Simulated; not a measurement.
# MgSe+ (doublet): from Hartree-Fock to the top rungs at distance Se1–Mg2 = 2.162 Å, cc-pVDZ, part 2 of 2

Gaussian basis; cc-pVDZ, core rule «outside noble gas», up to 19 orbitals frozen.

### Step 8. CCSDT(Q) on UHF

in.yaml

```yaml
crystal:
  periodic: [false, false, false]
  atoms:
    - {symbol: Se, position_ang: [0.000000, 0.000000, 0.000000]}
    - {symbol: Mg, position_ang: [0.000000, 0.000000, 2.162000]}
basis:
  gaussian: {orbitals: cc-pVDZ}
total_charge: 1
magnetization: {spin_polarized: true, initial_magnetization: 1}
correlation: {method: ccsdt_q, electrons: outside_noble_gas}
```

Run with:

```sh
$ dft run in.yaml --threads 1 --pin off --events-out ev --progress --plain --max-ram 2393MiB
```

What it wrote:

```text
Functional definition: HF
  name "HF"
  cite "Fock, Z. Phys. 61, 126 (1930) doi:10.1007/BF01340294"
  parent pbe
  exchange = exact_x
  correlation = 0
852 factors; integrals over basis functions are off by at most 1.7e-7 eV
mean field evaluation 1: about -70725.6624 eV, gradient 1.4e1 eV
mean field evaluation 2: about -70725.6890 eV, gradient 1.4e1 eV
mean field evaluation 4: about -70727.1420 eV, gradient 6.3e-1 eV
mean field evaluation 8: about -70727.1501 eV, gradient 2.5e-3 eV
mean field evaluation 16: about -70719.7603 eV, gradient 2.0e1 eV
mean field evaluation 32: about -70727.1501 eV, gradient 7.2e-5 eV
mean field evaluation 64: about -70726.1767 eV, gradient 4.6e0 eV
mean field evaluation 96: about -70724.3822 eV, gradient 7.3e0 eV
mean field evaluation 128: about -70727.1501 eV, gradient 1.0e-3 eV
mean field evaluation 160: about -70725.3579 eV, gradient 8.7e-4 eV
mean field evaluation 192: about -70725.5046 eV, gradient 1.2e-2 eV
mean field evaluation 224: about -70723.3450 eV, gradient 4.6e-2 eV
mean field evaluation 256: about -70723.8755 eV, gradient 1.9e0 eV
mean field evaluation 288: about -70723.4593 eV, gradient 2.3e0 eV
mean field evaluation 320: about -70725.8412 eV, gradient 1.3e-2 eV
mean field evaluation 352: about -70725.5045 eV, gradient 2.5e-2 eV
mean field evaluation 384: about -70723.7824 eV, gradient 2.9e-1 eV
mean field evaluation 416: about -70725.5334 eV, gradient 3.6e0 eV
mean field evaluation 448: about -70725.8412 eV, gradient 2.6e-6 eV
mean field evaluation 480: about -70727.1501 eV, gradient 2.2e-2 eV
mean field evaluation 512: about -70725.3472 eV, gradient 3.9e-1 eV
mean field evaluation 544: about -70723.3450 eV, gradient 5.7e-3 eV
mean field evaluation 576: about -70723.8783 eV, gradient 1.0e1 eV
mean field evaluation 608: about -70727.1494 eV, gradient 1.0e-1 eV
mean field evaluation 640: about -70727.1500 eV, gradient 2.8e-2 eV
mean field -70727.15012094 eV, -2599.1748263605 hartree, gradient 9.6e-6 eV, S^2 0.760303; 15 other end points of the search recorded, 0 dependent functions left out
determinant -70727.15012094 eV, -2599.1748263605 hartree, with singles and doubles -70730.35211396 eV, -2599.2924974334 hartree
determinant -70725.84116725 eV, -2599.1267231994 hartree, with singles and doubles -70728.39717896 eV, -2599.2206548973 hartree
determinant -70725.50455830 eV, -2599.1143530488 hartree, with singles and doubles -70728.71641570 eV, -2599.2323866313 hartree
determinant -70725.35788405 eV, -2599.1089628693 hartree, with singles and doubles -70728.00247541 eV, -2599.2061498094 hartree
determinant -70724.15189484 eV, -2599.0646435835 hartree, with singles and doubles -70726.73930425 eV, -2599.1597291256 hartree
determinant -70723.78502226 eV, -2599.0511612647 hartree, with singles and doubles -70726.94591761 eV, -2599.1673220266 hartree
determinant -70723.73475105 eV, -2599.0493138318 hartree, with singles and doubles -70726.79829593 eV, -2599.1618970297 hartree
19 core orbitals not correlated: weight in the atoms' cores, before any rotation towards them, 1.000 or more for the frozen orbitals, at most 0.000 for the correlated occupied ones
reference -70727.15012094 eV, -2599.1748263605 hartree; 4, 3 occupied and 22, 23 virtual orbitals, 852 factors
second order -2.75721811 eV of doubles, -0.00000000 eV of singles
cycle   1  -3.07776585 eV  change   -3.2e-1 eV  update   6.3e-2
cycle   2  -3.21302294 eV  change   -1.4e-1 eV  update   3.1e-2
cycle   3  -3.30939059 eV  change   -9.6e-2 eV  update   2.1e-2
cycle   4  -3.30501169 eV  change    4.4e-3 eV  update   7.5e-3
cycle   5  -3.30412842 eV  change    8.8e-4 eV  update   4.7e-3
cycle   6  -3.30677616 eV  change   -2.6e-3 eV  update   2.8e-3
cycle   7  -3.30645362 eV  change    3.2e-4 eV  update   1.7e-3
cycle   8  -3.30718229 eV  change   -7.3e-4 eV  update   9.5e-4
cycle   9  -3.30781194 eV  change   -6.3e-4 eV  update   4.8e-4
cycle  10  -3.30754086 eV  change    2.7e-4 eV  update   2.1e-4
cycle  11  -3.30770013 eV  change   -1.6e-4 eV  update   1.2e-4
cycle  12  -3.30767262 eV  change    2.8e-5 eV  update   5.9e-5
cycle  13  -3.30766944 eV  change    3.2e-6 eV  update   3.1e-5
cycle  14  -3.30767938 eV  change   -9.9e-6 eV  update   1.7e-5
cycle  15  -3.30767873 eV  change    6.4e-7 eV  update   8.2e-6
cycle  16  -3.30767648 eV  change    2.3e-6 eV  update   4.7e-6
cycle  17  -3.30767627 eV  change    2.2e-7 eV  update   2.4e-6
cycle  18  -3.30767568 eV  change    5.9e-7 eV  update   1.4e-6
cycle  19  -3.30767564 eV  change    3.4e-8 eV  update   9.4e-7
cycle  20  -3.30767588 eV  change   -2.3e-7 eV  update   5.9e-7
perturbative correction -0.00729362 eV, -0.0002680356 hartree
Total energy: -70730.46509044 eV, -2599.2966492425 hartree
```

Run time: 13 s. Hardware: 1 thread of Arm Neoverse V1, shared host.

From the report: ⟨S²⟩ of the determinant 0.760 (pure doublet: 0.75); correlation -3.3150 eV; T1 0.020; largest double amplitude 0.07.

### Step 9. CASSCF and MRCISD+Q, 3 electrons in 3 orbitals

in.yaml

```yaml
crystal:
  periodic: [false, false, false]
  atoms:
    - {symbol: Se, position_ang: [0.000000, 0.000000, 0.000000]}
    - {symbol: Mg, position_ang: [0.000000, 0.000000, 2.162000]}
basis:
  gaussian: {orbitals: cc-pVDZ}
total_charge: 1
magnetization: {spin_polarized: false, initial_magnetization: 1}
correlation: {method: fic_mrcisd_q, electrons: outside_noble_gas, active_space: {window: {electrons: 3, orbitals: 3}}}
```

Launched as before.

What it wrote:

```text
Functional definition: HF
  name "HF"
  cite "Fock, Z. Phys. 61, 126 (1930) doi:10.1007/BF01340294"
  parent pbe
  exchange = exact_x
  correlation = 0
492 factors; integrals over basis functions are off by at most 6.9e-4 eV
mean field evaluation 1: about -70725.6992 eV, gradient 1.8e1 eV
mean field evaluation 2: about -70725.7239 eV, gradient 1.9e1 eV
mean field evaluation 4: about -70727.0523 eV, gradient 7.8e-1 eV
mean field evaluation 8: about -70727.0590 eV, gradient 2.2e-1 eV
mean field evaluation 16: about -70727.0599 eV, gradient 8.3e-2 eV
mean field evaluation 32: about -70727.0238 eV, gradient 2.0e-1 eV
mean field -70727.05990943 eV, -2599.1715111485 hartree, gradient 5.5e-6 eV, S^2 0.750000; 3 other end points of the search recorded, 0 dependent functions left out
reference -70727.05990943 eV, -2599.1715111485 hartree; 23, 22 occupied and 22, 23 virtual orbitals, 492 factors
state -70727.30821043 eV, -2599.1806360419 hartree
contracted CI cycle   1: correlation 0.00000000 eV, 0.0000000000 hartree, residual 1.21e1 eV
contracted CI cycle   2: correlation -2.84251310 eV, -0.1044604297 hartree, residual 2.00e0 eV
contracted CI cycle   3: correlation -2.93605929 eV, -0.1078981888 hartree, residual 5.48e-1 eV
contracted CI cycle   4: correlation -2.94437570 eV, -0.1082038110 hartree, residual 1.72e-1 eV
contracted CI cycle   5: correlation -2.94535881 eV, -0.1082399399 hartree, residual 7.67e-2 eV
contracted CI cycle   6: correlation -2.94558016 eV, -0.1082480745 hartree, residual 4.03e-2 eV
contracted CI cycle   7: correlation -2.94565152 eV, -0.1082506967 hartree, residual 2.36e-2 eV
contracted CI cycle   8: correlation -2.94567096 eV, -0.1082514113 hartree, residual 1.01e-2 eV
contracted CI cycle   9: correlation -2.94567360 eV, -0.1082515080 hartree, residual 3.31e-3 eV
contracted CI cycle  10: correlation -2.94567389 eV, -0.1082515188 hartree, residual 1.08e-3 eV
state -70727.30821043 eV, -2599.1806360419 hartree; corrected -70730.45679197 eV, -2599.2963442793 hartree
Total energy: -70730.45679197 eV, -2599.2963442793 hartree
```

Run time: 3.8 s. Hardware: 1 thread of Arm Neoverse V1, shared host.

From the report: 9 determinants; active occupations 1.97, 1.00, 0.03.

### Step 10. CASSCF and NEVPT2, 3 electrons in 3 orbitals

in.yaml: that of step 9 with these lines changed.

```diff
@@ -9,2 +9,2 @@
 magnetization: {spin_polarized: false, initial_magnetization: 1}
-correlation: {method: fic_mrcisd_q, electrons: outside_noble_gas, active_space: {window: {electrons: 3, orbitals: 3}}}
+correlation: {method: sc_nevpt2, electrons: outside_noble_gas, active_space: {window: {electrons: 3, orbitals: 3}}}
```

Launched as before.

What it wrote:

```text
Functional definition: HF
  name "HF"
  cite "Fock, Z. Phys. 61, 126 (1930) doi:10.1007/BF01340294"
  parent pbe
  exchange = exact_x
  correlation = 0
492 factors; integrals over basis functions are off by at most 6.9e-4 eV
mean field evaluation 1: about -70725.6992 eV, gradient 1.8e1 eV
mean field evaluation 2: about -70725.7239 eV, gradient 1.9e1 eV
mean field evaluation 4: about -70727.0523 eV, gradient 7.8e-1 eV
mean field evaluation 8: about -70727.0590 eV, gradient 2.2e-1 eV
mean field evaluation 16: about -70727.0599 eV, gradient 8.3e-2 eV
mean field evaluation 32: about -70727.0238 eV, gradient 2.0e-1 eV
mean field -70727.05990943 eV, -2599.1715111485 hartree, gradient 5.5e-6 eV, S^2 0.750000; 3 other end points of the search recorded, 0 dependent functions left out
reference -70727.05990943 eV, -2599.1715111485 hartree; 23, 22 occupied and 22, 23 virtual orbitals, 492 factors
state -70727.30821043 eV, -2599.1806360419 hartree
state -70727.30821043 eV, -2599.1806360419 hartree; corrected -70729.99335484 eV, -2599.2793132791 hartree
Total energy: -70729.99335484 eV, -2599.2793132791 hartree
```

Wall time 3.5 s (1 thread of Arm Neoverse V1, shared host).

From the report: 9 determinants; active occupations 1.97, 1.00, 0.03.

### Step 11. Full CI

in.yaml: that of step 10 with these lines changed.

```diff
@@ -9,2 +9,2 @@
 magnetization: {spin_polarized: false, initial_magnetization: 1}
-correlation: {method: sc_nevpt2, electrons: outside_noble_gas, active_space: {window: {electrons: 3, orbitals: 3}}}
+correlation: {method: fci, electrons: outside_noble_gas}
```

Launched as before.

What it wrote:

```text
Functional definition: HF
  name "HF"
  cite "Fock, Z. Phys. 61, 126 (1930) doi:10.1007/BF01340294"
  parent pbe
  exchange = exact_x
  correlation = 0
852 factors; integrals over basis functions are off by at most 1.7e-7 eV
mean field evaluation 1: about -70725.6958 eV, gradient 1.8e1 eV
mean field evaluation 2: about -70725.7221 eV, gradient 1.9e1 eV
mean field evaluation 4: about -70727.0516 eV, gradient 7.8e-1 eV
mean field evaluation 8: about -70727.0591 eV, gradient 2.2e-1 eV
mean field evaluation 16: about -70727.0599 eV, gradient 8.1e-2 eV
mean field -70727.05999981 eV, -2599.1715144699 hartree, gradient 6.1e-6 eV, S^2 0.750000; 2 other end points of the search recorded, 0 dependent functions left out
mean field evaluation 32: about -70727.1501 eV, gradient 2.5e-3 eV
mean field evaluation 64: about -70725.9168 eV, gradient 8.1e-1 eV
19 core orbitals not correlated: weight in the atoms' cores, before any rotation towards them, 1.000 or more for the frozen orbitals, at most 0.000 for the correlated occupied ones
reference -70727.05999981 eV, -2599.1715144699 hartree; 4, 3 occupied and 22, 23 virtual orbitals, 852 factors
state -70730.46233842 eV, -2599.2965481075 hartree
Total energy: -70730.46233842 eV, -2599.2965481075 hartree
```

It took 2.5 min on 1 thread of Arm Neoverse V1, shared host; peak memory 0.96 GiB.

From the report: 9,717,824 determinants, symmetry B2.

### Step 12. Full CI in the symmetry of the determinant

in.yaml: that of step 11 with these lines changed.

```diff
@@ -6,3 +6,3 @@
 basis:
-  gaussian: {orbitals: cc-pVDZ}
+  gaussian: {orbitals: cc-pVDZ, occupation: {up: {"A1": 12, "A2": 1, "B1": 5, "B2": 5}, down: {"A1": 12, "A2": 1, "B1": 4, "B2": 5}}}
 total_charge: 1
```

Launched as before.

What it wrote:

```text
Functional definition: HF
  name "HF"
  cite "Fock, Z. Phys. 61, 126 (1930) doi:10.1007/BF01340294"
  parent pbe
  exchange = exact_x
  correlation = 0
852 factors; integrals over basis functions are off by at most 1.7e-7 eV
mean field evaluation 1: about -70725.6957 eV, gradient 1.8e1 eV
mean field evaluation 2: about -70727.0057 eV, gradient 1.3e0 eV
mean field evaluation 4: about -70727.0596 eV, gradient 2.2e-1 eV
mean field evaluation 8: about -70727.0600 eV, gradient 9.1e-6 eV
mean field -70727.05999981 eV, -2599.1715144699 hartree, gradient 9.1e-6 eV, S^2 0.750000; 0 other end points of the search recorded, 0 dependent functions left out
mean field evaluation 16: about -70727.1501 eV, gradient 2.5e-3 eV
mean field evaluation 32: about -70725.3579 eV, gradient 5.1e-3 eV
19 core orbitals not correlated: weight in the atoms' cores, before any rotation towards them, 1.000 or more for the frozen orbitals, at most 0.000 for the correlated occupied ones
reference -70727.05999981 eV, -2599.1715144699 hartree; 4, 3 occupied and 22, 23 virtual orbitals, 852 factors
state -70730.46233840 eV, -2599.2965481068 hartree
Total energy: -70730.46233840 eV, -2599.2965481068 hartree
```

Wall time 40 s (1 thread of Arm Neoverse V1, shared host); peak memory 0.95 GiB.

From the report: 9,717,824 determinants, symmetry B1.

### Step 13. How many determinants matter

Natural occupations of the FCI state about the gap (report; correlated orbitals 1 to 10): 1.969, 1.945, 1.928, 0.990, 0.044, 0.031, 0.020, 0.014, 0.013, 0.012. The count of effectively unpaired electrons, Σ n²(2 − n)², is 1.05; a single determinant of this spin has 1.

### Step 14. The ladder

The yardstick is full CI for this spin, exact in this basis with these frozen cores. Rows without a time are mean-field rows or come out of runs for another level: lower rungs of the coupled-cluster runs, CASSCF and MRCISD of the multireference runs, or the Hartree-Fock search. The times of RCCSD(T), UCCSD(T) include forces.

Differences are taken before rounding.

```csv
method,energy from the lowest ROHF (kcal/mol),from FCI (kcal/mol),time
ROHF,0.00,+78.46,
UHF,-2.08,+76.38,
RMP2,-65.81,+12.65,
UMP2,-65.66,+12.80,
CISD,-72.82,+5.64,1.4 s
RCCSD,-75.83,+2.63,
UCCSD,-75.93,+2.53,
RCCSD(T),-77.94,+0.52,3.7 s
UCCSD(T),-77.98,+0.48,8 s
BCCD(T),-77.91,+0.56,2.9 s
RCCSDT,-78.30,+0.16,
UCCSDT,-78.36,+0.10,
RCCSDT(Q),-78.45,+0.01,8 s
UCCSDT(Q),-78.53,-0.06,13 s
CASSCF pair,-5.73,+72.74,
NEVPT2 pair,-67.65,+10.82,3.5 s
MRCISD pair,-73.65,+4.81,
MRCISD+Q pair,-78.33,+0.13,3.8 s
FCI,-78.46,0,2.5 min
```

Among the levels timed on like hardware and quicker than the yardstick, those that no quicker one beats, quickest first: CISD (1.4 s, +5.64 kcal/mol); BCCD(T) (2.9 s, +0.56 kcal/mol); RCCSD(T) (3.7 s, +0.52 kcal/mol); MRCISD+Q pair (3.8 s, +0.13 kcal/mol); RCCSDT(Q) (8 s, +0.01 kcal/mol).

### Step 15. Summary of results

The summary covers parts 1 to 2.

| quantity | value |
| --- | --- |
| FCI from the ROHF energy | -3.4024 eV |
| RMP2 from FCI | +12.65 kcal/mol |
| UMP2 from FCI | +12.80 kcal/mol |
| RCCSD from FCI | +2.63 kcal/mol |
| RCCSD(T) from FCI | +0.52 kcal/mol |
| UCCSD(T) from FCI | +0.48 kcal/mol |
| RCCSDT(Q) from FCI | +0.01 kcal/mol |
| UCCSDT(Q) from FCI | -0.06 kcal/mol |
| NEVPT2 pair from FCI | +10.82 kcal/mol |
| MRCISD+Q pair from FCI | +0.13 kcal/mol |
| levels within 1 kcal/mol (43 meV) | RCCSD(T), UCCSD(T), BCCD(T), RCCSDT, UCCSDT, RCCSDT(Q), UCCSDT(Q), MRCISD+Q pair |
| T1 diagnostic | 0.024 |
| effectively unpaired electrons | 1.05 |

RCCSD(T) lands +0.52 kcal/mol from the yardstick (0.7 % of the correlation energy). UCCSDT(Q) falls below full CI: unrestricted runs freeze a spin-polarised core, another one than full CI's, and coupled cluster isn't variational. One determinant dominates. Of the multireference levels listed MRCISD+Q pair comes nearest in total energy (+0.13 kcal/mol), which doesn't show that its space is the better one. These misses are within one basis, not against nature; the frozen cores of restricted and unrestricted runs differ, which can shift their rows.

Levels on UHF freeze UHF's core orbitals, full CI those of ROHF, so the U rows can settle a little off it for that reason alone.

With open shells the CI space here admits some higher excitations, so it is larger than plain CISD.

RCCSDT(Q) reaches 0.01 kcal/mol from the reference in 8 s, where FCI took 2.5 min; the quickest level in the cost chart, CISD, takes 1.4 s and misses by 5.64 kcal/mol.
